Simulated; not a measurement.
# ZnSnN2: single point

Aim: for ZnSnN2, 3 runs in a chain (single point).

Computed with an electronic-structure code (DFT PBE, scalar-relativistic, plane waves, PAW, unless a step's input says otherwise).

## 1. The starting structure

It takes space group Pna2_1 (No. 33, orthorhombic). Conventional cell: a = 5.834 Å, b = 6.714 Å, c = 5.466 Å, α = 90.00°, β = 90.00°, γ = 90.00°. Around Zn (site symmetry 1) lie 4 N at 2.04 to 2.05 Å. Sn (site symmetry 1) is surrounded by 4 N at 2.06 to 2.08 Å. Around N (site symmetry 1) lie 2 Zn at 2.04 to 2.05 Å and 2 Sn at 2.07 to 2.08 Å. N (site symmetry 1) has 2 Zn at 2.04 Å and 2 Sn at 2.06 to 2.07 Å as nearest neighbours.

As a file:

```xyz
16
Lattice="5.8336 0.0000 0.0000 0.0000 6.7137 0.0000 0.0000 0.0000 5.4661" Properties=species:S:1:pos:R:3 pbc="T T T"
Zn    3.4006    5.8742    5.4607
Zn    2.4330    0.8396    2.7276
Zn    5.3498    2.5173    2.7276
Zn    0.4838    4.1964    5.4607
Sn    3.4324    2.5184    5.4626
Sn    2.4012    4.1953    2.7295
Sn    5.3180    5.8753    2.7295
Sn    0.5156    0.8385    5.4626
N     3.4031    2.5052    2.0741
N     2.4305    4.2085    4.8071
N     5.3473    5.8621    4.8071
N     0.4863    0.8516    2.0741
N     3.3770    5.8876    2.0346
N     2.4566    0.8261    4.7677
N     5.3734    2.5307    4.7677
N     0.4602    4.1830    2.0346
```

The structure rests on an entry of the Materials Project (structure only); cell or positions may have been set otherwise for this series.

## 2. Single point: ZnSnN2, no spin

input.yaml reads:

```yaml
crystal:
  lattice:
    - [5.833596, 0.0, 0.0]
    - [0.0, 6.713736, 0.0]
    - [0.0, 0.0, 5.466138]
  atoms:
    - { symbol: Zn, position: [0.582926, 0.874949, 0.998998] }
    - { symbol: Zn, position: [0.417074, 0.125051, 0.498998] }
    - { symbol: Zn, position: [0.917074, 0.374949, 0.498998] }
    - { symbol: Zn, position: [0.082926, 0.625051, 0.998998] }
    - { symbol: Sn, position: [0.588378, 0.37511, 0.999347] }
    - { symbol: Sn, position: [0.411622, 0.62489, 0.499347] }
    - { symbol: Sn, position: [0.911622, 0.87511, 0.499347] }
    - { symbol: Sn, position: [0.088378, 0.12489, 0.999347] }
    - { symbol: "N", position: [0.583366, 0.373149, 0.379438] }
    - { symbol: "N", position: [0.416634, 0.626851, 0.879438] }
    - { symbol: "N", position: [0.916634, 0.873149, 0.879438] }
    - { symbol: "N", position: [0.083366, 0.126851, 0.379438] }
    - { symbol: "N", position: [0.578894, 0.876951, 0.372218] }
    - { symbol: "N", position: [0.421106, 0.123049, 0.872218] }
    - { symbol: "N", position: [0.921106, 0.376951, 0.872218] }
    - { symbol: "N", position: [0.078894, 0.623049, 0.372218] }
scf:
  occupations: { method: gaussian, width: 0.01 }
output:
  forces: false
  stress: false
  eigenvalues: true
  eigenstates:
    kpoints:
      - [0, 0, 0]
      - [0.04, 0.0, 0.0]
      - [0.08, 0.0, 0.0]
      - [0.12, 0.0, 0.0]
      - [0.16, 0.0, 0.0]
      - [0.2, 0.0, 0.0]
      - [0.24, 0.0, 0.0]
      - [0.0, 0.04, 0.0]
      - [0.0, 0.08, 0.0]
      - [0.0, 0.12, 0.0]
      - [0.0, 0.16, 0.0]
      - [0.0, 0.2, 0.0]
      - [0.0, 0.24, 0.0]
      - [0.0, 0.0, 0.04]
      - [0.0, 0.0, 0.08]
      - [0.0, 0.0, 0.12]
      - [0.0, 0.0, 0.16]
      - [0.0, 0.0, 0.2]
      - [0.0, 0.0, 0.24]
    e_range: [-5, 5]
  write_density: true
  write_potential: true
  elf: true
  volumetric_format: npy
kpoints:
  mp_grid: { grid: [10, 9, 10] }
hamiltonian:
  xc: pbe
```

Run with:

```
$ dft run input.yaml --threads 8 --pin off --max-ram 49152MiB --backend cpu --events-out ev --progress --plain --runs-dir out
```

What it wrote:

```text
Warning: RAYON_NUM_THREADS=8 ignored (pool sized by the plan → 8); use --threads N
Engine: dft, aarch64-unknown-linux-gnu
Pseudopotentials: kind: paw
Pseudopotential: Zn, paw, valence charge 12, recommended cutoff 420 eV (normal), Zn.paw
Pseudopotential: Sn, paw, valence charge 14, recommended cutoff 420 eV (normal), Sn.paw
Pseudopotential: N, paw, valence charge 5, recommended cutoff 420 eV (normal), N.paw
Functional definition: PBE
  parameter kappa = 0.804
  parameter beta = 0.06672455060314922
  exchange = pbe_x(kappa = kappa, mu = beta*pi^2/3)
  correlation = pbe_c(beta = beta)
Crystal: 16 atoms, lattice volume = 214.083 Å³
Basis set: ecut = 420 eV, 4207 PW (Γ)
Bands: 88, of which v1, the nominal top of the filled ones, is band 72 counted from 1 (71 counted from 0)
Symmetry: 4 space group operations
Space group: Pna21 (ITA 33), of the structure as read, at distance tolerance 6.0e-5 Å
k-points: 180 of 900 (time reversal used)
Non-local potential: Zn, projectors of the file, l = 0: 2, l = 1: 2, l = 2: 3, l = 3: 1
Non-local potential: Sn, projectors of the file, l = 0: 2, l = 1: 2, l = 2: 2, l = 3: 2
Non-local potential: N, projectors of the file, l = 0: 2, l = 1: 2, l = 2: 1
PAW form: soft (Blöchl's): semilocal exchange-correlation on the pseudo side does not see the compensation charge
PAW one-centre angular grid: Zn, 590 points (default); XC on 64 Gauss nodes
PAW one-centre angular grid: Sn, 590 points (default); XC on 64 Gauss nodes
PAW one-centre angular grid: N, 110 points (default); XC on 64 Gauss nodes
Initial density: superposition of atomic densities (neutral atoms: chi_scale 0, normalization atom), corrected by the library's trained network
Initial wavefunctions: pseudopotential atomic-orbital guess
Functional: x = pbe(κ = 0.804, μ = 0.2195149727645171), c = pbe(β = 0.06672455060314922)
SCF iter   1: F=—  HF=-40443.841796 eV  |F-HF|=—  |Δ(HF+E_count)|=         —  Δρ=1.36e-3  dr2=3.79e-3  ethr=1.77e-3  ⟨swp⟩=6.3  Hψ=66630  notcnv=0  defer=114
preconditioner: auto → Resta (q_TF=auto, 2.554 Å⁻¹)  ε∞=5.0  [insulator: Δε(μ)=0.198 eV  Ē_g=15.294 eV  σ=0.010 eV  W_gap=1.00  n_scr=64 (ndim 8)  ℏωp=30.5 eV  f_vac=0.009  D(μ)=0.00/eV (n_scr^D=0)  ε∞_Penn≈5.0]
SCF iter   2: F=—  HF=-40443.844917 eV  |F-HF|=—  |Δ(HF+E_count)|=   3.12e-3  Δρ=7.32e-4  dr2=8.44e-4  ethr=2.64e-6  ⟨swp⟩=3.0  Hψ=34694  notcnv=0  defer=1681
SCF iter   3: F=—  HF=-40443.845424 eV  |F-HF|=—  |Δ(HF+E_count)|=   5.07e-4  Δρ=1.81e-4  dr2=6.65e-5  ethr=5.86e-7  ⟨swp⟩=2.0  Hψ=28024  notcnv=0  defer=1681
SCF iter   4: F=—  HF=-40443.845367 eV  |F-HF|=—  |Δ(HF+E_count)|=   5.73e-5  Δρ=5.81e-5  dr2=7.74e-6  ethr=4.62e-8  ⟨swp⟩=2.6  Hψ=30322  notcnv=0  defer=1681
SCF iter   5: F=—  HF=-40443.845371 eV  |F-HF|=—  |Δ(HF+E_count)|=   3.94e-6  Δρ=3.09e-5  dr2=1.12e-6  ethr=5.38e-9  ⟨swp⟩=2.0  Hψ=23463  notcnv=0  defer=1681
SCF iter   6: F=—  HF=-40443.845371 eV  |F-HF|=—  |Δ(HF+E_count)|=   2.16e-7  Δρ=1.44e-5  dr2=3.40e-7  ethr=7.80e-10  ⟨swp⟩=2.0  Hψ=22079  notcnv=0  defer=1681
SCF iter   7: F=-40443.845371 eV  HF=-40443.845371 eV  |F-HF|=3.13e-8  |Δ(HF+E_count)|=   5.94e-8  Δρ=4.75e-6  dr2=4.38e-8  ethr=6.94e-11  ⟨swp⟩=7.5  Hψ=59521  notcnv=0
SCF 1 converged in 7 iterations: F = -40443.845371 eV  dr2 = 4.38e-8
NSCF: frozen V_eff on 19 k-points
SCF converged after 7 iterations
Free energy (F): -40443.845371 eV
Harris-Foulkes:  -40443.845371 eV  (|F-HF|=3.13e-8)
Internal energy: -40443.845371 eV  (E = F + TS)
E sigma→0 (E₀):  -40443.845371 eV
Fermi energy:    10.055424 eV
--- Per-component energies (eV) ---
  E_band       = 13.680085
  E_kinetic    = 2316.617171
  E_local      = -11265.520981  (includes V_loc(G=0)·N_el)
  E_nonlocal   = 2707.570119
  E_hartree    = 5329.758949
  E_xc         = -2552.065672
  E_vxc        = -1195.937061  (∫ρ·V_xc dr)
  E_paw        = -24905.231838  (= ΣΔE_a)
  E_vpaw       = -3208.581917  (= ΣTr[D̂ρ^β])
  E_aug_tail   = -0.000616  (compensation charges beyond the density's cutoff)
  E_ewald      = -12074.972502
  E_smearing   = -0.000000  (= −TS)
  E_closure    = -0.000000  (closes the sum)
  Σ components = -40443.845371   (vs F -40443.845371, Δ=0.00e0)
--- Band table (eV; the first three rows and the last of 180) ---
  k-point 0: bands = ["-11.1128", "-11.1124", "-11.1039", "-11.0953", "-11.0851", "-11.0115", "-11.0043", "-10.9024", "-10.9016", "-10.9014", "-10.8988", "-10.8809", "-10.8444", "-10.8318", "-10.8177", "-10.8038", "-10.7990", "-10.7756", "-10.7746", "-10.7630", "-5.7781", "-4.2734", "-4.2471", "-3.5430", "-3.4671", "-3.2159", "-3.1335", "-3.1093", "2.4949", "2.8393", "3.2732", "3.9396", "4.1915", "4.1953", "4.1959", "4.2670", "4.2983", "4.3211", "4.3860", "4.4061", "4.4096", "4.6265", "4.6295", "4.6669", "4.6799", "4.7833", "4.8051", "4.8416", "4.8488", "4.8978", "4.9175", "5.0202", "5.3551", "5.6817", "5.7189", "6.0380", "6.0716", "6.1006", "6.4944", "6.6082", "7.2587", "7.7158", "7.9452", "8.0908", "8.1797", "8.3909", "9.0537", "9.0600", "9.1525", "9.8694", "9.9141", "9.9523", "10.1585", "12.7416", "13.6047", "14.1992", "14.8807", "15.1139", "15.1876", "15.2108", "15.7208", "15.8242", "16.6238", "16.7401", "16.8512", "17.3122", "17.9038", "18.1114"]
  k-point 1: bands = ["-11.1128", "-11.1100", "-11.1040", "-11.0953", "-11.0851", "-11.0080", "-11.0062", "-10.9026", "-10.9025", "-10.9014", "-10.8999", "-10.8830", "-10.8423", "-10.8310", "-10.8166", "-10.8044", "-10.7983", "-10.7761", "-10.7755", "-10.7643", "-5.7445", "-4.2670", "-4.2502", "-3.5325", "-3.4977", "-3.2227", "-3.1502", "-3.1417", "2.4608", "2.8751", "3.2155", "3.9634", "4.0437", "4.1550", "4.1764", "4.2695", "4.3210", "4.3235", "4.3694", "4.3754", "4.4679", "4.6098", "4.6174", "4.6436", "4.7365", "4.8006", "4.8447", "4.8473", "4.9103", "4.9128", "4.9222", "5.0505", "5.2872", "5.6752", "5.7096", "6.0294", "6.0939", "6.2228", "6.4477", "6.8331", "7.2870", "7.7821", "7.9231", "8.0292", "8.2548", "8.4803", "9.0147", "9.0925", "9.1538", "9.3536", "9.8915", "9.9288", "10.6551", "12.7435", "13.4570", "14.2011", "14.8639", "15.1190", "15.1467", "15.2119", "15.7963", "15.7965", "16.6333", "16.7918", "16.8842", "17.3154", "17.8806", "17.9386"]
  k-point 2: bands = ["-11.1123", "-11.1042", "-11.1035", "-11.0951", "-11.0844", "-11.0121", "-10.9980", "-10.9066", "-10.9031", "-10.9026", "-10.9008", "-10.8880", "-10.8362", "-10.8289", "-10.8133", "-10.8060", "-10.7963", "-10.7783", "-10.7774", "-10.7681", "-5.6448", "-4.3453", "-4.1815", "-3.5558", "-3.5026", "-3.2612", "-3.2164", "-3.1986", "2.3950", "2.9579", "3.0614", "3.7703", "4.0130", "4.0994", "4.1331", "4.2393", "4.3252", "4.3448", "4.3502", "4.3514", "4.5695", "4.5953", "4.6173", "4.6179", "4.7688", "4.7772", "4.8501", "4.8607", "4.9606", "5.0348", "5.0425", "5.0944", "5.1808", "5.6103", "5.6803", "6.0870", "6.2802", "6.3826", "6.5461", "7.2959", "7.3486", "7.8639", "7.8836", "7.9288", "8.4074", "8.6756", "8.7033", "8.9127", "9.1799", "9.1819", "9.8262", "9.8604", "11.2365", "12.7448", "13.1722", "14.1763", "14.7635", "14.9011", "15.2050", "15.2217", "15.7521", "15.9538", "16.6390", "16.9267", "16.9450", "17.3308", "17.3917", "17.5620"]
  k-point 179: bands = ["-11.1242", "-11.1242", "-11.1041", "-11.1041", "-11.0036", "-11.0036", "-10.9962", "-10.9962", "-10.9018", "-10.9018", "-10.8673", "-10.8673", "-10.8317", "-10.8317", "-10.8207", "-10.8207", "-10.7796", "-10.7796", "-10.7706", "-10.7706", "-4.3148", "-4.3148", "-4.2941", "-4.2941", "-3.6158", "-3.6158", "-3.6086", "-3.6086", "2.7849", "2.7849", "3.0700", "3.0700", "3.9664", "3.9664", "4.1243", "4.1243", "4.3276", "4.3276", "4.3394", "4.3394", "4.5970", "4.5970", "4.7120", "4.7120", "4.7185", "4.7185", "4.8494", "4.8494", "5.3649", "5.3649", "5.4690", "5.4690", "5.8539", "5.8539", "5.9951", "5.9951", "7.3345", "7.3345", "7.4930", "7.4930", "7.7972", "7.7972", "7.8934", "7.8934", "8.0561", "8.0561", "8.3944", "8.3944", "8.5704", "8.5704", "8.7677", "8.7677", "13.5894", "13.5894", "13.5992", "13.5992", "14.3667", "14.3667", "14.4396", "14.4396", "16.0484", "16.0484", "16.1753", "16.1753", "17.4563", "17.4563", "17.7242", "17.7242"]
```

It took 79 s on 8 threads of Arm Neoverse V1, shared host; peak memory 2.6 GiB.

Density in a lattice plane of the grid's cell (edges 5.83 and 5.47 Å, at 0.123 of the third edge), which holds Zn and Sn and N.

Ten even steps from '0' (0.03 e/Å³) to '9' (38.93 e/Å³):
```
012210000000000000000000
000000000000000000000000
000000000000000000000000
000000000000000000000000
000000000000000000000000
000000000000000000000000
000000000000000000000000
000000000232000000000000
000000001595100000000000
000000000242000000000000
000000000000000000000000
000000000000000000000000
000000000000000000000000
000000000000000000000000
000000000000000000000000
000000000000000000000000
012210000000000000000000
123310000000000000000000
```
Columns run along the first of these edges and rows up along the second, over one cell in 24 and 18 even steps from the bottom left corner. Atoms in the plane (fractional): Zn at (0.42, 0.50), Sn at (0.09, 1.00), N at (0.08, 0.38), N at (0.42, 0.87).

ELF in the same plane.

Values, 12 rows by 12 columns:
```
0.19 0.05 0.14 0.40 0.79 0.36 0.77 0.61 0.13 0.04 0.11 0.21
0.24 0.28 0.24 0.53 0.78 0.36 0.75 0.59 0.09 0.03 0.07 0.16
0.12 0.14 0.15 0.39 0.77 0.86 0.79 0.40 0.05 0.02 0.04 0.07
0.06 0.06 0.06 0.14 0.21 0.23 0.21 0.15 0.04 0.02 0.04 0.05
0.31 0.40 0.31 0.15 0.11 0.03 0.12 0.17 0.07 0.03 0.07 0.16
0.75 0.78 0.78 0.22 0.02 0.00 0.03 0.18 0.09 0.04 0.12 0.44
0.78 0.31 0.83 0.42 0.10 0.03 0.11 0.14 0.07 0.04 0.15 0.62
0.76 0.37 0.80 0.55 0.16 0.19 0.16 0.11 0.05 0.02 0.13 0.59
0.73 0.81 0.74 0.38 0.11 0.09 0.08 0.05 0.02 0.02 0.08 0.40
0.28 0.26 0.26 0.18 0.08 0.06 0.06 0.05 0.03 0.02 0.07 0.22
0.19 0.05 0.16 0.23 0.32 0.40 0.33 0.17 0.07 0.05 0.11 0.25
0.07 0.00 0.04 0.26 0.72 0.77 0.76 0.44 0.12 0.06 0.13 0.26
```
Columns run along the first of these edges and rows up along the second, over one cell in 12 and 12 even steps from the bottom left corner. Atoms in the plane (fractional): Zn at (0.42, 0.50), Sn at (0.09, 1.00), N at (0.08, 0.38), N at (0.42, 0.87).

Both are smooth fields of the valence electrons: close to the nuclei they are not physical.

Maxima of ELF outside the ion cores: 0.86 on the N–Zn line, 0.7 Å from N; 0.82 in the shell around N, 0.6 Å from N.

[end of part 1 of 2]
